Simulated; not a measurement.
# AgRu: a trial structure relaxed

Where does this trial cell of AgRu go when cell and atoms are let free?

Method: DFT PBE, scalar-relativistic, plane waves, PAW.

## Step 1: The structure to begin with

Symmetry: Fm-3m, No. 225, cubic system. The conventional cell has a = 5.206 Å, b = 5.206 Å, c = 5.206 Å, α = 90.00°, β = 90.00°, γ = 90.00°. Around Ag (site symmetry m-3m) lie 6 Ru at 2.60 Å. Ru (site symmetry m-3m) is surrounded by 6 Ag at 2.60 Å.

Structure file:

```
CELL_PARAMETERS angstrom
0.00000 2.60323 2.60323
2.60323 0.00000 2.60323
2.60323 2.60323 0.00000
ATOMIC_POSITIONS crystal
Ag 0.00000 0.00000 0.00000
Ru 0.50000 0.50000 0.50000
```

A structure generator made this guess: species swapped into a database cell of LaTe (Fm-3m, No. 225), with Ag on the La sites and Ru on the Te sites. Its size is a rough estimate.

## Step 2: The guess as it stands, on a coarse mesh

input.yaml reads:

```yaml
crystal:
  lattice:
    - [0.0, 2.60323339, 2.60323339]
    - [2.60323339, 0.0, 2.60323339]
    - [2.60323339, 2.60323339, 0.0]
  atoms:
    - { symbol: Ag, position: [0.0, 0.0, 0.0] }
    - { symbol: Ru, position: [0.5, 0.5, 0.5] }
basis:
  ecutwfc: 420
kpoints:
  mp_grid: { grid: [6, 6, 6] }
hamiltonian:
  xc: pbe
scf:
  occupations: { method: gaussian, width: 0.1 }
  lower_state_search: "off"
output:
  forces: true
  stress: true
  eigenvalues: true
```

Command:

```sh
> dft run input.yaml --threads 1 --pin off --max-ram 2048MiB --backend cpu --events-out ev --progress --plain --runs-dir out
```

The log of the run, cut to the lines that bear on the results:

```text
Warning: RAYON_NUM_THREADS=1 ignored (pool sized by the plan → 1); use --threads N
[...]
Pseudopotentials: kind: paw
Pseudopotential: Ag, paw, valence charge 19, recommended cutoff 420 eV (normal), Ag.paw
Pseudopotential: Ru, paw, valence charge 16, recommended cutoff 420 eV (normal), Ru.paw
Functional definition: PBE
[...]
Crystal: 2 atoms, lattice volume = 35.283 Å³
Basis set: ecut = 420 eV, 701 PW (Γ), exchange–correlation on 50×50×50 points (8 copies of the dense FFT grid, shifted against one another)
Bands: 22, of which v1, the nominal top of the filled ones, is band 18 counted from 1 (17 counted from 0)
Symmetry: 48 space group operations
Space group: Fm-3m (ITA 225), of the structure as read, at distance tolerance 3.3e-5 Å
[...]
SCF iter   6: F=-13465.895041 eV  HF=-13465.895041 eV  |F-HF|=5.52e-9  |Δ(HF+E_count)|=   5.22e-8  Δρ=8.15e-6  dr2=2.20e-8  ethr=2.86e-10  ⟨swp⟩=5.1  Hψ=1407  notcnv=0
[...]
SCF converged after 6 iterations
Free energy (F): -13465.895041 eV
[...]
E sigma→0 (E₀):  -13465.873774 eV
Entropy (-TS):   -0.042535 eV (-21.268 meV/atom)
Fermi energy:    16.327378 eV
[...]
--- Forces (eV/Å), atoms counted from 1 ---
  atom   1  Ag    -0.00000000     0.00000000     0.00000000
  atom   2  Ru     0.00000000     0.00000000     0.00000000
[...]
--- Stress (GPa, compression-positive) ---
        5.513123       0.000000      -0.000000
        0.000000       5.513123       0.000000
        0.000000      -0.000000       5.513123
  P = ⅓ Tr σ = 5.5131 GPa (55.131 kbar)
--- Band table (eV; the first three rows and the last of 16) ---
[... band rows left out ...]
[...]
```

It took 0.79 s on 1 thread of Arm Neoverse V2, shared host; peak memory 0.28 GiB.

Read-out: pressure 5.5 GPa, largest force 0.00 eV/Å, gap on this mesh none (metal). A cheap, loose relaxation comes first.

## Step 3: A loose first relaxation

input.yaml, as its differences from that of step 2:

```diff
@@ -21 +21,6 @@
   eigenvalues: true
+relax:
+  adjacent_minimum: "off"
+  f_tol: 0.04
+  max_steps: 70
+  cell: { stress_tol: 0.4 }
```

Command:

```sh
> dft run input.yaml --threads 1 --pin off --max-ram 2048MiB --backend cpu --events-out ev --progress --plain --runs-dir out
```

The log of the run:

```text
Warning: RAYON_NUM_THREADS=1 ignored (pool sized by the plan → 1); use --threads N
Engine: dft, aarch64-unknown-linux-gnu
[... 4 set-up lines as earlier in the session ...]
  parameter kappa = 0.804
  parameter beta = 0.06672455060314922
  exchange = pbe_x(kappa = kappa, mu = beta*pi^2/3)
  correlation = pbe_c(beta = beta)
Crystal: 2 atoms, lattice volume = 35.283 Å³
Basis set: ecut = 420 eV, 701 PW (Γ), exchange–correlation on 50×50×50 points (8 copies of the dense FFT grid, shifted against one another)
Bands: 22, of which v1, the nominal top of the filled ones, is band 18 counted from 1 (17 counted from 0)
[... 2 set-up lines as earlier in the session ...]
k-points: 16 of 216
Non-local potential: Ag, projectors of the file, l = 0: 3, l = 1: 2, l = 2: 2, l = 3: 1
Non-local potential: Ru, projectors of the file, l = 0: 3, l = 1: 2, l = 2: 2, l = 3: 1
PAW form: soft (Blöchl's): semilocal exchange-correlation on the pseudo side does not see the compensation charge
PAW one-centre angular grid: Ag, 590 points (default); XC on 64 Gauss nodes
PAW one-centre angular grid: Ru, 590 points (default); XC on 64 Gauss nodes
Initial density: superposition of atomic densities (neutral atoms: chi_scale 0, normalization atom), corrected by the library's trained network
Initial wavefunctions: pseudopotential atomic-orbital guess
Functional: x = pbe(κ = 0.804, μ = 0.2195149727645171), c = pbe(β = 0.06672455060314922)
SCF iter   1: F=—  HF=-13465.897135 eV  |F-HF|=—  |Δ(HF+E_count)|=         —  Δρ=1.25e-2  dr2=2.45e-2  ethr=1.77e-3  ⟨swp⟩=4.8  Hψ=1327  notcnv=0
preconditioner: auto → Kerker (q_TF=auto, 2.725 Å⁻¹)  [metal: Δε(μ)=0.016 eV  Ē_g=8.114 eV  σ=0.100 eV  W_gap=0.09  n_scr=14 (ndim 8)  ℏωp=27.2 eV  f_vac=0.000  D(μ)=8.50/eV (n_scr^D=168)]
SCF iter   2: F=—  HF=-13465.895673 eV  |F-HF|=—  |Δ(HF+E_count)|=   1.46e-3  Δρ=6.17e-3  dr2=6.22e-3  ethr=7.00e-5  ⟨swp⟩=1.0  Hψ=480  notcnv=0
SCF iter   3: F=—  HF=-13465.895023 eV  |F-HF|=—  |Δ(HF+E_count)|=   6.50e-4  Δρ=5.31e-4  dr2=6.65e-5  ethr=1.78e-5  ⟨swp⟩=1.2  Hψ=354  notcnv=0
SCF iter   4: F=—  HF=-13465.895041 eV  |F-HF|=—  |Δ(HF+E_count)|=   1.78e-5  Δρ=1.65e-4  dr2=9.79e-6  ethr=1.90e-7  ⟨swp⟩=2.1  Hψ=613  notcnv=0
SCF iter   5: F=—  HF=-13465.895041 eV  |F-HF|=—  |Δ(HF+E_count)|=   9.09e-8  Δρ=4.28e-5  dr2=3.97e-7  ethr=2.80e-8  ⟨swp⟩=2.2  Hψ=486  notcnv=0
SCF iter   6: F=-13465.895041 eV  HF=-13465.895041 eV  |F-HF|=5.52e-9  |Δ(HF+E_count)|=   5.22e-8  Δρ=8.15e-6  dr2=2.20e-8  ethr=2.86e-10  ⟨swp⟩=5.1  Hψ=1407  notcnv=0
SCF 1 converged in 6 iterations: F = -13465.895041 eV  dr2 = 2.20e-8
relax step   1: F+E_penalty+E_count = -13465.89504114 eV  Δ(F+E_penalty+E_count) = +0.000e0 eV  max|allowed force component| = 2.275e-29 eV/Å  Δτ_max = 0.0000 Å  P = +5.513 GPa  Ω = 35.283 Å³  (6 SCF iters, dr2 threshold 1.00e-7 eV, accepted)
Crystal: 2 atoms, lattice volume = 37.485 Å³
Basis set: ecut = 420 eV, 725 PW (Γ), exchange–correlation on 50×50×50 points (8 copies of the dense FFT grid, shifted against one another)
Initial density: handed on by an earlier stage of this run
Initial wavefunctions: those handed on with the density
iter 1 solved again at ethr=7.18e-5 eV; its pass at ethr=3.10e-3 eV (dr2=2.51e-2 eV) is discarded
SCF iter   1: F=—  HF=-13465.921330 eV  |F-HF|=—  |Δ(HF+E_count)|=         —  Δρ=7.21e-3  dr2=2.56e-2  ethr=7.18e-5  ⟨swp⟩=1.9  Hψ=1816  notcnv=0
preconditioner: auto → Kerker (q_TF=auto, 2.697 Å⁻¹)  [metal: Δε(μ)=0.012 eV  Ē_g=7.777 eV  σ=0.100 eV  W_gap=0.07  n_scr=14 (ndim 8)  ℏωp=26.4 eV  f_vac=0.000  D(μ)=8.85/eV (n_scr^D=168)]
SCF iter   2: F=—  HF=-13465.916569 eV  |F-HF|=—  |Δ(HF+E_count)|=   4.76e-3  Δρ=3.22e-3  dr2=5.44e-3  ethr=7.18e-5  ⟨swp⟩=1.1  Hψ=358  notcnv=0
SCF iter   3: F=—  HF=-13465.915290 eV  |F-HF|=—  |Δ(HF+E_count)|=   1.28e-3  Δρ=9.89e-4  dr2=4.11e-4  ethr=1.55e-5  ⟨swp⟩=2.0  Hψ=415  notcnv=0
SCF iter   4: F=—  HF=-13465.915225 eV  |F-HF|=—  |Δ(HF+E_count)|=   6.45e-5  Δρ=2.36e-4  dr2=2.24e-5  ethr=1.18e-6  ⟨swp⟩=2.9  Hψ=645  notcnv=0
SCF iter   5: F=—  HF=-13465.915220 eV  |F-HF|=—  |Δ(HF+E_count)|=   4.83e-6  Δρ=5.27e-5  dr2=9.13e-7  ethr=6.41e-8  ⟨swp⟩=1.0  Hψ=352  notcnv=0
SCF iter   6: F=-13465.915221 eV  HF=-13465.915221 eV  |F-HF|=3.44e-8  |Δ(HF+E_count)|=   5.48e-7  Δρ=1.18e-5  dr2=3.93e-8  ethr=5.71e-10  ⟨swp⟩=5.0  Hψ=1482  notcnv=0
SCF 2 converged in 6 iterations: F = -13465.915221 eV  dr2 = 3.93e-8
relax step   2: F+E_penalty+E_count = -13465.91522090 eV  Δ(F+E_penalty+E_count) = -2.018e-2 eV  max|allowed force component| = 8.152e-30 eV/Å  Δτ_max = 0.0000 Å  P = -1.995 GPa  Ω = 37.485 Å³  energy of the carried Pulay correction = -8.534e-4 eV  (6 SCF iters, dr2 threshold 2.00e-7 eV, accepted)
Crystal: 2 atoms, lattice volume = 36.874 Å³
iter 1 solved again at ethr=5.18e-6 eV; its pass at ethr=3.10e-3 eV (dr2=1.81e-3 eV) is discarded
SCF iter   1: F=—  HF=-13465.920061 eV  |F-HF|=—  |Δ(HF+E_count)|=         —  Δρ=1.94e-3  dr2=1.77e-3  ethr=5.18e-6  ⟨swp⟩=2.0  Hψ=1761  notcnv=0
preconditioner: auto → Kerker (q_TF=auto, 2.705 Å⁻¹)  [metal: Δε(μ)=0.010 eV  Ē_g=7.802 eV  σ=0.100 eV  W_gap=0.05  n_scr=14 (ndim 8)  ℏωp=26.7 eV  f_vac=0.000  D(μ)=8.86/eV (n_scr^D=168)]
SCF iter   2: F=—  HF=-13465.919740 eV  |F-HF|=—  |Δ(HF+E_count)|=   3.20e-4  Δρ=8.67e-4  dr2=3.76e-4  ethr=5.05e-6  ⟨swp⟩=1.1  Hψ=353  notcnv=0
SCF iter   3: F=—  HF=-13465.919651 eV  |F-HF|=—  |Δ(HF+E_count)|=   8.93e-5  Δρ=2.53e-4  dr2=2.67e-5  ethr=1.08e-6  ⟨swp⟩=2.1  Hψ=420  notcnv=0
SCF iter   4: F=—  HF=-13465.919647 eV  |F-HF|=—  |Δ(HF+E_count)|=   4.43e-6  Δρ=6.03e-5  dr2=1.42e-6  ethr=7.63e-8  ⟨swp⟩=2.8  Hψ=634  notcnv=0
iter 5 did not close the SCF: its close was put off for the readings that it lacked (scf_convergence_deferred on its scf_iter line)
SCF iter   5: F=-13465.919647 eV  HF=-13465.919647 eV  |F-HF|=2.92e-8  |Δ(HF+E_count)|=   2.19e-7  Δρ=1.36e-5  dr2=6.10e-8  ethr=4.05e-9  ⟨swp⟩=1.0  Hψ=352  notcnv=0
SCF iter   6: F=-13465.919647 eV  HF=-13465.919647 eV  |F-HF|=2.51e-9  |Δ(HF+E_count)|=   3.33e-8  Δρ=3.15e-6  dr2=2.70e-9  ethr=1.74e-10  ⟨swp⟩=2.1  Hψ=1117  notcnv=0
SCF 3 converged in 6 iterations: F = -13465.919647 eV  dr2 = 2.70e-9
relax step   3: F+E_penalty+E_count = -13465.91964704 eV  Δ(F+E_penalty+E_count) = -4.426e-3 eV  max|allowed force component| = 1.783e-28 eV/Å  Δτ_max = 0.0000 Å  P = -0.174 GPa  Ω = 36.874 Å³  energy of the carried Pulay correction = -6.216e-4 eV  (6 SCF iters, dr2 threshold 2.00e-7 eV, accepted)
Initial wavefunctions: pseudopotential atomic-orbital guess (no wavefunctions were taken with the density)
iter 1 solved again at ethr=1.41e-8 eV; its pass at ethr=3.10e-3 eV (dr2=4.92e-6 eV) is discarded
SCF iter   1: F=—  HF=-13465.920159 eV  |F-HF|=—  |Δ(HF+E_count)|=         —  Δρ=1.35e-4  dr2=9.12e-7  ethr=1.41e-8  ⟨swp⟩=3.2  Hψ=2403  notcnv=0
preconditioner: auto → Kerker (q_TF=auto, 2.705 Å⁻¹)  [metal: Δε(μ)=0.017 eV  Ē_g=7.815 eV  σ=0.100 eV  W_gap=0.09  n_scr=14 (ndim 8)  ℏωp=26.7 eV  f_vac=0.000  D(μ)=8.86/eV (n_scr^D=168)]
SCF iter   2: F=—  HF=-13465.920165 eV  |F-HF|=—  |Δ(HF+E_count)|=   5.83e-6  Δρ=6.84e-5  dr2=2.22e-7  ethr=2.61e-9  ⟨swp⟩=2.5  Hψ=634  notcnv=0
SCF iter   3: F=—  HF=-13465.920167 eV  |F-HF|=—  |Δ(HF+E_count)|=   2.62e-6  Δρ=1.09e-5  dr2=7.46e-9  ethr=6.33e-10  ⟨swp⟩=2.2  Hψ=635  notcnv=0
iter 4 did not close the SCF: its close was put off for the readings that it lacked (scf_convergence_deferred on its scf_iter line)
SCF iter   4: F=-13465.920167 eV  HF=-13465.920167 eV  |F-HF|=2.73e-10  |Δ(HF+E_count)|=   4.47e-8  Δρ=6.47e-7  dr2=6.69e-11  ethr=2.13e-11  ⟨swp⟩=2.0  Hψ=452  notcnv=0
iter 5 did not close the SCF: its close was put off for the readings that it lacked (scf_convergence_deferred on its scf_iter line)
SCF iter   5: F=-13465.920167 eV  HF=-13465.920167 eV  |F-HF|=0.00e0  |Δ(HF+E_count)|=  2.80e-10  Δρ=1.80e-7  dr2=1.48e-11  ethr=1.00e-12  ⟨swp⟩=1.2  Hψ=356  notcnv=0
SCF iter   6: F=-13465.920167 eV  HF=-13465.920167 eV  |F-HF|=3.64e-12  |Δ(HF+E_count)|=  3.64e-12  Δρ=5.04e-8  dr2=1.07e-12  ethr=1.00e-12  ⟨swp⟩=2.0  Hψ=916  notcnv=0
SCF 4 converged in 6 iterations: F = -13465.920167 eV  dr2 = 1.07e-12
relax step   4: F+E_penalty+E_count = -13465.92016742 eV  Δ(F+E_penalty+E_count) = -5.204e-4 eV  max|allowed force component| = 1.620e-28 eV/Å  Δτ_max = 0.0000 Å  P = -0.194 GPa  Ω = 36.874 Å³  stress off target by 1.94e-1 GPa  SCF on the basis re-selected at this cell (its energy is not comparable with the rows above)  (6 SCF iters)
basis re-selected at this cell: Δ(F+E_penalty+E_count) = -5.204e-4 eV, ΔP = -0.021 GPa vs the last step (what re-selecting the basis moved, of the pressure what is left beyond the Pulay correction that the steps carried, after the strain that the cell walked since its last selection, with what the two solves' SCF thresholds leave and, on support functions, any second-order correction that the steps lacked; it is no measure of the basis error at this ecutwfc). This SCF's stress stands 1.94e-1 GPa from its target on what of the cell is left free (relax.cell.stress_tol is 4.00e-1 GPa) and its largest allowed force component is 1.62e-28 eV/Å (relax.f_tol is 4.00e-2 eV/Å): within both
SCF converged after 6 iterations
Free energy (F): -13465.920167 eV
Harris-Foulkes:  -13465.920167 eV  (|F-HF|=3.64e-12)
Internal energy: -13465.875879 eV  (E = F + TS)
E sigma→0 (E₀):  -13465.898023 eV
Entropy (-TS):   -0.044288 eV (-22.144 meV/atom)
Fermi energy:    15.384148 eV
--- Per-component energies (eV) ---
  E_band       = -427.574378
  E_kinetic    = 1040.572171
  E_local      = -4087.555862  (includes V_loc(G=0)·N_el)
  E_nonlocal   = 425.894931
  E_hartree    = 1648.880102
  E_xc         = -372.980637
  E_vxc        = -470.774092  (∫ρ·V_xc dr)
  E_paw        = -7362.979841  (= ΣΔE_a)
  E_vpaw       = -633.471881  (= ΣTr[D̂ρ^β])
  E_aug_tail   = 0.000139  (compensation charges beyond the density's cutoff)
  E_ewald      = -4757.706882
  E_smearing   = -0.044288  (= −TS)
  E_closure    = 0.000000  (closes the sum)
  Σ components = -13465.920167   (vs F -13465.920167, Δ=0.00e0)
--- Forces (eV/Å), atoms counted from 1 ---
  atom   1  Ag    -0.00000000     0.00000000    -0.00000000
  atom   2  Ru     0.00000000    -0.00000000    -0.00000000
  max |Σ_I F_I| component: 2.82e-28 eV/Å
--- Stress (GPa, compression-positive) ---
       -0.194290       0.000000       0.000000
        0.000000      -0.194290       0.000000
        0.000000       0.000000      -0.194290
  P = ⅓ Tr σ = -0.1943 GPa (-1.943 kbar)
--- Band table (eV; the first three rows and the last of 16) ---
  k-point 0: bands = ["-76.4017", "-56.4097", "-39.8634", "-39.8634", "-39.8634", "-26.4177", "-26.4177", "-26.4177", "9.1317", "10.0131", "10.0131", "10.5470", "10.5470", "10.5470", "15.5143", "15.5143", "15.5143", "16.6899", "16.6899", "25.6886", "25.7107", "25.7107"]
  k-point 1: bands = ["-76.4016", "-56.4094", "-39.8643", "-39.8635", "-39.8635", "-26.4253", "-26.4200", "-26.4200", "9.6577", "10.2160", "10.2160", "10.5950", "10.7344", "10.7344", "15.2310", "15.3584", "15.3584", "16.1157", "16.1157", "23.1289", "26.2574", "26.2574"]
  k-point 2: bands = ["-76.4015", "-56.4089", "-39.8661", "-39.8637", "-39.8637", "-26.4407", "-26.4248", "-26.4248", "10.5612", "10.7066", "10.7066", "11.2023", "11.2023", "11.2609", "14.5807", "14.5807", "14.6846", "15.3900", "15.3900", "19.2143", "27.1446", "27.1446"]
  k-point 15: bands = ["-76.4013", "-56.4080", "-39.8692", "-39.8673", "-39.8651", "-26.4370", "-26.4316", "-26.4304", "10.2993", "10.3777", "10.7466", "11.2363", "11.7349", "12.4300", "14.6681", "15.0335", "15.1034", "15.4836", "17.3063", "19.3106", "19.9308", "20.5073"]
--- Relaxed structure (3 steps of the walk, 3 accepted, 1 SCFs on fresh bases) ---
  F+E_penalty+E_count = -13465.92016742 eV   max|allowed force component| = 1.620e-28 eV/Å   (the final SCF, on the basis selected at the relaxed cell)
  cell:  # Å, volume = 36.8738 Å³
    - [-3.541283562862435e-33, 2.6417755113023142, 2.6417755113023142]
    - [2.6417755113023142, -4.0253439059875155e-33, 2.6417755113023142]
    - [2.6417755113023142, 2.6417755113023142, -3.388422401875567e-33]
  atoms:
    - { symbol: Ag, position: [1.00184260967387e-35, -2.851398196761629e-35, -2.543138932247341e-35] }
    - { symbol: Ru, position: [0.49999999999999994, 0.49999999999999994, 0.49999999999999994] }
```

Wall time 3.4 s (1 thread of Arm Neoverse V2, shared host); peak memory 0.29 GiB.

The steps of the relaxation:

```
step  energy from step 1 (eV/cell)  largest force component (eV/Å)  pressure (GPa)  volume (Å³)
   1                        0.0000                          0.0000            5.51        35.28
   2                       -0.0202                          0.0000           -2.00        37.49
   3                       -0.0246                          0.0000           -0.17        36.87
   4                       -0.0251                          0.0000           -0.19        36.87
```

Step 1 is the start. Step 4 repeats the geometry before it on a plane-wave basis chosen anew for that cell, so its energy need not be comparable with the rows above.

Lengths and angles in the start's conventional setting:

|  | before | after | change |
| --- | --- | --- | --- |
| a (Å) | 5.206 | 5.284 | +1.5 % |
| b (Å) | 5.206 | 5.284 | +1.5 % |
| c (Å) | 5.206 | 5.284 | +1.5 % |
| volume (Å³/atom) | 17.64 | 18.44 | +4.5 % |
| shortest distance (Å) | 2.603 | 2.642 | +1.5 % |
| space group (0.01 Å) | Fm-3m | Fm-3m | same |

Forces and stress were held to the start's 48 operations: a distortion of lower symmetry was not tested.

## Step 4: Spin check on a coarse mesh

input.yaml reads:

```yaml
crystal:
  lattice:
    - [0.0, 2.6417755113, 2.6417755113]
    - [2.6417755113, 0.0, 2.6417755113]
    - [2.6417755113, 2.6417755113, 0.0]
  atoms:
    - { symbol: Ag, position: [0.0, 0.0, 0.0] }
    - { symbol: Ru, position: [0.5, 0.5, 0.5], spin: 1.0 }
basis:
  ecutwfc: 420
kpoints:
  mp_grid: { grid: [6, 6, 6] }
hamiltonian:
  xc: pbe
scf:
  occupations: { method: gaussian, width: 0.1 }
  lower_state_search: "off"
output:
  forces: true
  stress: true
  eigenvalues: true
  populations: true
magnetization:
  spin_polarized: true
```

Command:

```sh
> dft run input.yaml --threads 1 --pin off --max-ram 2048MiB --backend cpu --events-out ev --progress --plain --runs-dir out
```

The log of the run, cut to the lines that bear on the results:

```text
[...]
SCF converged after 14 iterations
Magnetization: 2.1086 μB (18.5543 up, 16.4457 down)
Absolute magnetization: 2.2411 μB (∫|ρ↑−ρ↓|, with the PAW one-centre terms)
Spin contamination: 0.0472 ħ² per cell (⟨S²⟩ above its minimum at these occupations)
Per-site moments (μB) at R_I (Å): [(0.13490214042080229, 1.0897323984112501), (1.8490006781370023, 1.0897323984112501)]
Free energy (F): -13466.105244 eV
[...]
--- Stress (GPa, compression-positive) ---
        4.150789       0.000000       0.000000
       -0.000000       4.150789       0.000000
        0.000000      -0.000000       4.150789
  P = ⅓ Tr σ = 4.1508 GPa (41.508 kbar)
--- Band table (eV; the first three rows and the last of 32) ---
[... band rows left out ...]
[...]
--- Löwdin populations: 2 sites ---
  site symbol       q [e]    m [muB]
     0     Ag     18.6458     0.1218
     1     Ru     16.1238     2.0391
  spilling = 0.006583 (of n_electrons = 35.000000)
```

It took 2.5 s on 1 thread of Arm Neoverse V2, shared host; peak memory 0.29 GiB.

By site:

```
atom  moment in the atom's sphere (μB)  Löwdin electrons
 Ag1                              0.13             18.65
 Ru2                              1.85             16.12
```

The Löwdin counts miss 0.23 of the 35 electrons, which the atomic orbitals do not span, so they are no charges.

The same cell is solved with trial moments on Ru. The largest site moment that stays is 1.85 μB and the cell's total 2.11 μB. The workflow keeps spin only above 0.25 μB on a site, so spin is kept from here on.

[end of part 1 of 3]
